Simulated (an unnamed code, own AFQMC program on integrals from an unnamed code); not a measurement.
# The tin atom (triplet): quantum Monte Carlo beside coupled cluster, def2-TZVPP

Aim: compute the tin atom (triplet) with auxiliary-field quantum Monte Carlo on the same integrals as coupled cluster, and set the energies side by side.

Method: def2-TZVPP, frozen cores; program: unnamed code, Gaussian basis, and an in-house AFQMC program on its integrals; all values are calculated.

To be run: Full CI; PBE (unrestricted); CCSD(T) on UHF; r2SCAN (unrestricted); PBE0 (unrestricted); B3LYP (unrestricted); wB97M-V (unrestricted); B2PLYP (unrestricted); Full CI; Full CI (quintet); CCSDT(Q) on UHF; Phaseless AFQMC, CISD trial on UHF; Phaseless AFQMC, single-determinant trial on UHF; Free-projection AFQMC, CISD trial on UHF.

### 1 The atom

A free atom, in its lowest state of this spin that the program finds. No spin-orbit coupling is included. Elements past krypton take def2 core potentials.

1 atom, charge 0, spin multiplicity 3.

### 2 Full CI

File in.yaml:

```yaml
crystal:
  periodic: [false, false, false]
  atoms:
    - {symbol: Sn, position_ang: [0.000000, 0.000000, 0.000000]}
basis:
  gaussian: {orbitals: def2-TZVPP}
magnetization: {spin_polarized: false, initial_magnetization: 2}
correlation: {method: fci, electrons: outside_noble_gas}
```

Command:

```sh
$ dft run in.yaml --threads 1 --pin off --events-out ev --progress --plain --max-ram 24576MiB --backend cuda --devices 0, --max-vram 18GiB
```

The log of the run:

```text
Functional definition: HF
  name "HF"
  cite "Fock, Z. Phys. 61, 126 (1930) doi:10.1007/BF01340294"
  parent pbe
  exchange = exact_x
  correlation = 0
471 factors; integrals over basis functions are off by at most 3.0e-8 eV
mean field evaluation 1: about -5804.9055 eV, gradient 3.4e0 eV
mean field evaluation 2: about -5804.9055 eV, gradient 3.4e0 eV
mean field evaluation 4: about -5805.1724 eV, gradient 5.8e-1 eV
mean field evaluation 8: about -5805.1729 eV, gradient 1.5e-2 eV
mean field evaluation 16: about -5805.1742 eV, gradient 2.9e-1 eV
mean field evaluation 32: about -5805.1729 eV, gradient 1.5e-3 eV
mean field -5805.17294358 eV, -213.3361707891 hartree, gradient 1.1e-6 eV, S^2 2.000000; 3 other end points of the search recorded, 0 dependent functions left out
9 core orbitals not correlated: weight in the atoms' cores, before any rotation towards them, 1.000 or more for the frozen orbitals, at most 0.000 for the correlated occupied ones
reference -5805.17294358 eV, -213.3361707891 hartree; 3, 1 occupied and 38, 40 virtual orbitals, 471 factors
state -5806.83508778 eV, -213.3972534616 hartree
Total energy: -5806.83508778 eV, -213.3972534616 hartree
```

It took 12 s on 1 × NVIDIA H100 80GB HBM3 with 1 thread of AMD EPYC 7R13 (Zen 3), shared host; peak host memory 0.8 GiB.

From the report: 83,688 determinants, symmetry B2g.

### 3 PBE (unrestricted)

File in.yaml:

```yaml
crystal:
  periodic: [false, false, false]
  atoms:
    - {symbol: Sn, position_ang: [0.000000, 0.000000, 0.000000]}
basis:
  gaussian: {orbitals: def2-TZVPP}
magnetization: {spin_polarized: true, initial_magnetization: 2}
hamiltonian: {xc: {name: PBE}}
output: {orbitals: {seedname: orbitals}}
```

Command:

```sh
$ dft run in.yaml --threads 1 --pin off --events-out ev --progress --plain --max-ram 8192MiB --backend cpu
```

The log of the run:

```text
Functional definition: PBE
  name "PBE"
  cite "Perdew, Burke & Ernzerhof, Phys. Rev. Lett. 77, 3865 (1996) doi:10.1103/PhysRevLett.77.3865"
  parent pbe
  parameter kappa = 0.804
  parameter beta = 0.06672455060314922
  exchange = pbe_x(kappa = kappa, mu = beta*pi^2/3)
  correlation = pbe_c(beta = beta)
379 factors; their error is unknown
mean field evaluation 1: about -5829.9464 eV, gradient 3.1e0 eV
mean field evaluation 2: about -5830.0172 eV, gradient 8.8e-1 eV
mean field evaluation 4: about -5830.0256 eV, gradient 3.2e-2 eV
mean field evaluation 8: about -5830.0218 eV, gradient 4.4e-4 eV
mean field evaluation 16: about -5830.0218 eV, gradient 9.3e-4 eV
mean field -5830.02176870 eV, -214.2493482692 hartree, gradient 2.8e-5 eV, S^2 2.001799; 2 other end points of the search recorded, 0 dependent functions left out
reference -5830.02179865 eV, -214.2493493698 hartree; 12, 10 occupied and 38, 40 virtual orbitals, 379 factors
Total energy: -5830.02179865 eV, -214.2493493698 hartree
```

Wall time 1 s (1 thread of AMD EPYC 7R13 (Zen 3), shared host); peak memory 0.73 GiB.

From the report: ⟨S²⟩ of the determinant 2.002 (pure triplet: 2.00).

### 4 CCSD(T) on UHF

in.yaml, as its differences from that of step 3:

```diff
@@ -7,3 +7,2 @@
 magnetization: {spin_polarized: true, initial_magnetization: 2}
-hamiltonian: {xc: {name: PBE}}
-output: {orbitals: {seedname: orbitals}}
+correlation: {method: ccsd_t, electrons: outside_noble_gas, hamiltonian_folder: ham}
```

Command:

```sh
$ dft run in.yaml --threads 1 --pin off --events-out ev --progress --plain --max-ram 24576MiB --backend cuda --devices 0, --max-vram 18GiB
```

The log of the run, shortened:

```text
Functional definition: HF
  name "HF"
  cite "Fock, Z. Phys. 61, 126 (1930) doi:10.1007/BF01340294"
  parent pbe
[...]
315 factors; integrals over basis functions are off by at most 1.2e-4 eV
[...]
mean field -5805.27487213 eV, -213.3399165943 hartree, gradient 2.8e-6 eV, S^2 2.011832; 4 other end points of the search recorded, 0 dependent functions left out
9 core orbitals not correlated: weight in the atoms' cores, before any rotation towards them, 1.000 or more for the frozen orbitals, at most 0.000 for the correlated occupied ones
reference -5805.27487213 eV, -213.3399165943 hartree; 3, 1 occupied and 38, 40 virtual orbitals, 315 factors
second order -1.17020368 eV of doubles, -0.00000000 eV of singles
cycle   1  -1.41828070 eV  change   -2.5e-1 eV  update   4.8e-2
[...]
cycle   9  -1.52282531 eV  change    3.7e-7 eV  update   2.2e-7
perturbative correction -0.04182003 eV, -0.0015368578 hartree
Total energy: -5806.83951747 eV, -213.3974162499 hartree
```

Run time: 3.4 s. Hardware: 1 × NVIDIA H100 80GB HBM3 with 1 thread of AMD EPYC 7R13 (Zen 3), shared host; peak host memory 0.83 GiB.

From the report: ⟨S²⟩ of the determinant 2.012 (pure triplet: 2.00); correlation -1.5646 eV; T1 0.009; largest double amplitude 0.08.

This run also writes the integrals to the folder ham.

### 5 r2SCAN (unrestricted)

in.yaml, as its differences from that of step 4:

```diff
@@ -7,2 +7,2 @@
 magnetization: {spin_polarized: true, initial_magnetization: 2}
-correlation: {method: ccsd_t, electrons: outside_noble_gas, hamiltonian_folder: ham}
+hamiltonian: {xc: {name: r2SCAN}}
```

Command:

```sh
$ dft run in.yaml --threads 1 --pin off --events-out ev --progress --plain --max-ram 8192MiB --backend cpu
```

The log of the run:

```text
Functional definition: r2SCAN
  name "r2SCAN"
  cite "Furness, Kaplan, Ning, Perdew & Sun, J. Phys. Chem. Lett. 11, 8208 (2020) doi:10.1021/acs.jpclett.0c02405"
  cite "Furness, Kaplan, Ning, Perdew & Sun, J. Phys. Chem. Lett. 11, 9248 (2020) doi:10.1021/acs.jpclett.0c03077"
  parent r2scan
  parameter k0 = 0.174
  parameter k1 = 0.065
  parameter a1 = 4.9479
  exchange = r2scan_x(k0 = k0, k1 = k1, a1 = a1)
  correlation = r2scan_c
379 factors; their error is unknown
mean field evaluation 1: about -5832.1535 eV, gradient 3.1e0 eV
mean field evaluation 2: about -5832.2263 eV, gradient 1.6e0 eV
mean field evaluation 4: about -5832.2366 eV, gradient 6.1e-2 eV
mean field evaluation 8: about -5832.2338 eV, gradient 7.9e-4 eV
mean field evaluation 16: about -5832.2338 eV, gradient 1.7e-4 eV
mean field evaluation 32: about -5832.2380 eV, gradient 8.6e-2 eV
mean field -5832.23383501 eV, -214.3306402065 hartree, gradient 6.8e-6 eV, S^2 2.004914; 3 other end points of the search recorded, 0 dependent functions left out
reference -5832.23384854 eV, -214.3306407036 hartree; 12, 10 occupied and 38, 40 virtual orbitals, 379 factors
Total energy: -5832.23384854 eV, -214.3306407036 hartree
```

It took 2.6 s on 1 thread of AMD EPYC 7R13 (Zen 3), shared host; peak memory 0.73 GiB.

From the report: ⟨S²⟩ of the determinant 2.005 (pure triplet: 2.00).

### 6 PBE0 (unrestricted)

in.yaml, as its differences from that of step 5:

```diff
@@ -7,2 +7,3 @@
 magnetization: {spin_polarized: true, initial_magnetization: 2}
-hamiltonian: {xc: {name: r2SCAN}}
+hamiltonian: {xc: {name: PBE0}}
+output: {orbitals: {seedname: orbitals}}
```

Launched as before.

The log of the run:

```text
Functional definition: PBE0
  name "PBE0"
  cite "Adamo & Barone, J. Chem. Phys. 110, 6158 (1999) doi:10.1063/1.478522"
  cite "Perdew, Burke & Ernzerhof, Phys. Rev. Lett. 77, 3865 (1996) doi:10.1103/PhysRevLett.77.3865"
  parent pbe
  parameter a = 0.25
  parameter kappa = 0.804
  parameter beta = 0.06672455060314922
  exchange = (1 - a)*pbe_x(kappa = kappa, mu = beta*pi^2/3) + a*exact_x
  correlation = pbe_c(beta = beta)
424 factors; their error is unknown
mean field evaluation 1: about -5830.1408 eV, gradient 2.5e0 eV
mean field evaluation 2: about -5830.1852 eV, gradient 7.5e-1 eV
mean field evaluation 4: about -5830.1884 eV, gradient 3.2e-2 eV
mean field evaluation 8: about -5830.2761 eV, gradient 1.7e-3 eV
mean field evaluation 16: about -5830.2761 eV, gradient 2.0e-4 eV
mean field -5830.27613653 eV, -214.2586961143 hartree, gradient 9.7e-6 eV, S^2 2.003207; 1 other end points of the search recorded, 0 dependent functions left out
reference -5830.27615908 eV, -214.2586969429 hartree; 12, 10 occupied and 38, 40 virtual orbitals, 424 factors
Total energy: -5830.27615908 eV, -214.2586969429 hartree
```

It took 0.97 s on 1 thread of AMD EPYC 7R13 (Zen 3), shared host; peak memory 0.73 GiB.

From the report: ⟨S²⟩ of the determinant 2.003 (pure triplet: 2.00).

### 7 B3LYP (unrestricted)

in.yaml, as its differences from that of step 6:

```diff
@@ -7,3 +7,2 @@
 magnetization: {spin_polarized: true, initial_magnetization: 2}
-hamiltonian: {xc: {name: PBE0}}
-output: {orbitals: {seedname: orbitals}}
+hamiltonian: {xc: {name: B3LYP}}
```

The command is unchanged.

The log of the run, shortened:

```text
Functional definition: B3LYP
  name "B3LYP"
  cite "Stephens, Devlin, Chabalowski & Frisch, J. Phys. Chem. 98, 11623 (1994) doi:10.1021/j100096a001"
  cite "Becke, Phys. Rev. A 38, 3098 (1988) doi:10.1103/PhysRevA.38.3098"
  cite "Lee, Yang & Parr, Phys. Rev. B 37, 785 (1988) doi:10.1103/PhysRevB.37.785"
  cite "Vosko, Wilk & Nusair, Can. J. Phys. 58, 1200 (1980) doi:10.1139/p80-159"
[...]
393 factors; their error is unknown
[...]
mean field -5832.14728312 eV, -214.3274594834 hartree, gradient 4.3e-5 eV, S^2 2.001984; 1 other end points of the search recorded, 0 dependent functions left out
reference -5832.14743291 eV, -214.3274649880 hartree; 12, 10 occupied and 38, 40 virtual orbitals, 393 factors
Total energy: -5832.14743291 eV, -214.3274649880 hartree
```

Run time: 1 s. Hardware: 1 thread of AMD EPYC 7R13 (Zen 3), shared host; peak memory 0.73 GiB.

From the report: ⟨S²⟩ of the determinant 2.002 (pure triplet: 2.00).

### 8 wB97M-V (unrestricted)

in.yaml, as its differences from that of step 7:

```diff
@@ -7,2 +7,3 @@
 magnetization: {spin_polarized: true, initial_magnetization: 2}
-hamiltonian: {xc: {name: B3LYP}}
+hamiltonian: {xc: {name: wB97M-V}}
+output: {orbitals: {seedname: orbitals}}
```

The command is unchanged.

The log of the run, shortened:

```text
Functional definition: wB97M-V
  name "wB97M-V"
  cite "Mardirossian & Head-Gordon, J. Chem. Phys. 144, 214110 (2016) doi:10.1063/1.4952647"
  cite "Becke, J. Chem. Phys. 107, 8554 (1997) doi:10.1063/1.475007"
  cite "Vydrov & Van Voorhis, J. Chem. Phys. 133, 244103 (2010) doi:10.1063/1.3521275"
  # Of w^i u^j: cxij and so on, Table III.
[...]
  gx(w, u) = 1 - cx + cx01*u + cx10*w
  gss(w, u) = css00 + css04*u^4 + css10*w + css20*w^2 + css43*w^4*u^3
  gos(w, u) = cos00 + cos10*w + (cos20 + cos21*u)*w^2 + (cos60 + cos61*u)*w^6
[...]
      + integral(e_c_pw_mod_opposite_spin*gos(b97_w_opposite, b97_u_opposite)) + vv10(b, c)
393 factors; their error is unknown
87 factors; integrals over basis functions are off by at most 2.0e-5 eV
[...]
mean field -5828.85041874 eV, -214.2063019518 hartree, gradient 5.6e-5 eV, S^2 2.003349; 0 other end points of the search recorded, 0 dependent functions left out
reference -5828.85044602 eV, -214.2063029546 hartree; 12, 10 occupied and 38, 40 virtual orbitals, 393 factors
Total energy: -5828.85044602 eV, -214.2063029546 hartree
```

Run time: 2.3 s. Hardware: 1 thread of AMD EPYC 7R13 (Zen 3), shared host; peak memory 0.73 GiB.

From the report: ⟨S²⟩ of the determinant 2.003 (pure triplet: 2.00).

### 9 B2PLYP (unrestricted)

in.yaml, as its differences from that of step 8:

```diff
@@ -7,3 +7,3 @@
 magnetization: {spin_polarized: true, initial_magnetization: 2}
-hamiltonian: {xc: {name: wB97M-V}}
-output: {orbitals: {seedname: orbitals}}
+hamiltonian: {xc: {name: B2PLYP}}
+correlation: {electrons: outside_noble_gas}
```

Same command.

The log of the run, shortened:

```text
Functional definition: B2PLYP
  name "B2PLYP"
  cite "Grimme, J. Chem. Phys. 124, 034108 (2006) doi:10.1063/1.2148954"
  cite "Becke, Phys. Rev. A 38, 3098 (1988) doi:10.1103/PhysRevA.38.3098"
  cite "Lee, Yang & Parr, Phys. Rev. B 37, 785 (1988) doi:10.1103/PhysRevB.37.785"
[...]
315 factors; integrals over basis functions are off by at most 1.2e-4 eV
[...]
mean field -5822.18326029 eV, -213.9612883980 hartree, gradient 2.5e-6 eV, S^2 2.004619; 0 other end points of the search recorded, 0 dependent functions left out
9 core orbitals not correlated: weight in the atoms' cores, before any rotation towards them, 1.000 or more for the frozen orbitals, at most 0.000 for the correlated occupied ones
reference -5822.18335435 eV, -213.9612918549 hartree; 3, 1 occupied and 38, 40 virtual orbitals, 315 factors
second order -1.48433323 eV of doubles, -0.00000000 eV of singles
Total energy: -5822.58412433 eV, -213.9760198798 hartree
```

It took 0.91 s on 1 thread of AMD EPYC 7R13 (Zen 3), shared host; peak memory 0.73 GiB.

From the report: ⟨S²⟩ of the determinant 2.005 (pure triplet: 2.00).

### 10 Full CI

File in.yaml:

```yaml
hamiltonian:
  integrals:
    folder: ../ham
correlation: {method: fci}
```

Command:

```sh
$ dft run in.yaml --threads 1 --pin off --events-out ev --progress --plain --max-ram 24576MiB --backend cuda --devices 0, --max-vram 18GiB
```

The log of the run:

```text
Functional definition: HF
  name "HF"
  cite "Fock, Z. Phys. 61, 126 (1930) doi:10.1007/BF01340294"
  parent pbe
  exchange = exact_x
  correlation = 0
reference -5805.27487213 eV, -213.3399165943 hartree; 3, 1 occupied and 38, 40 virtual orbitals, 315 factors
state -5806.85266558 eV, -213.3978994341 hartree
Total energy: -5806.85266558 eV, -213.3978994341 hartree
```

It took 11 s on 1 × NVIDIA H100 80GB HBM3 with 1 thread of AMD EPYC 7R13 (Zen 3), shared host; peak host memory 0.77 GiB.

From the report: 54,466 determinants.

(Part 1 of 2 ends here.)
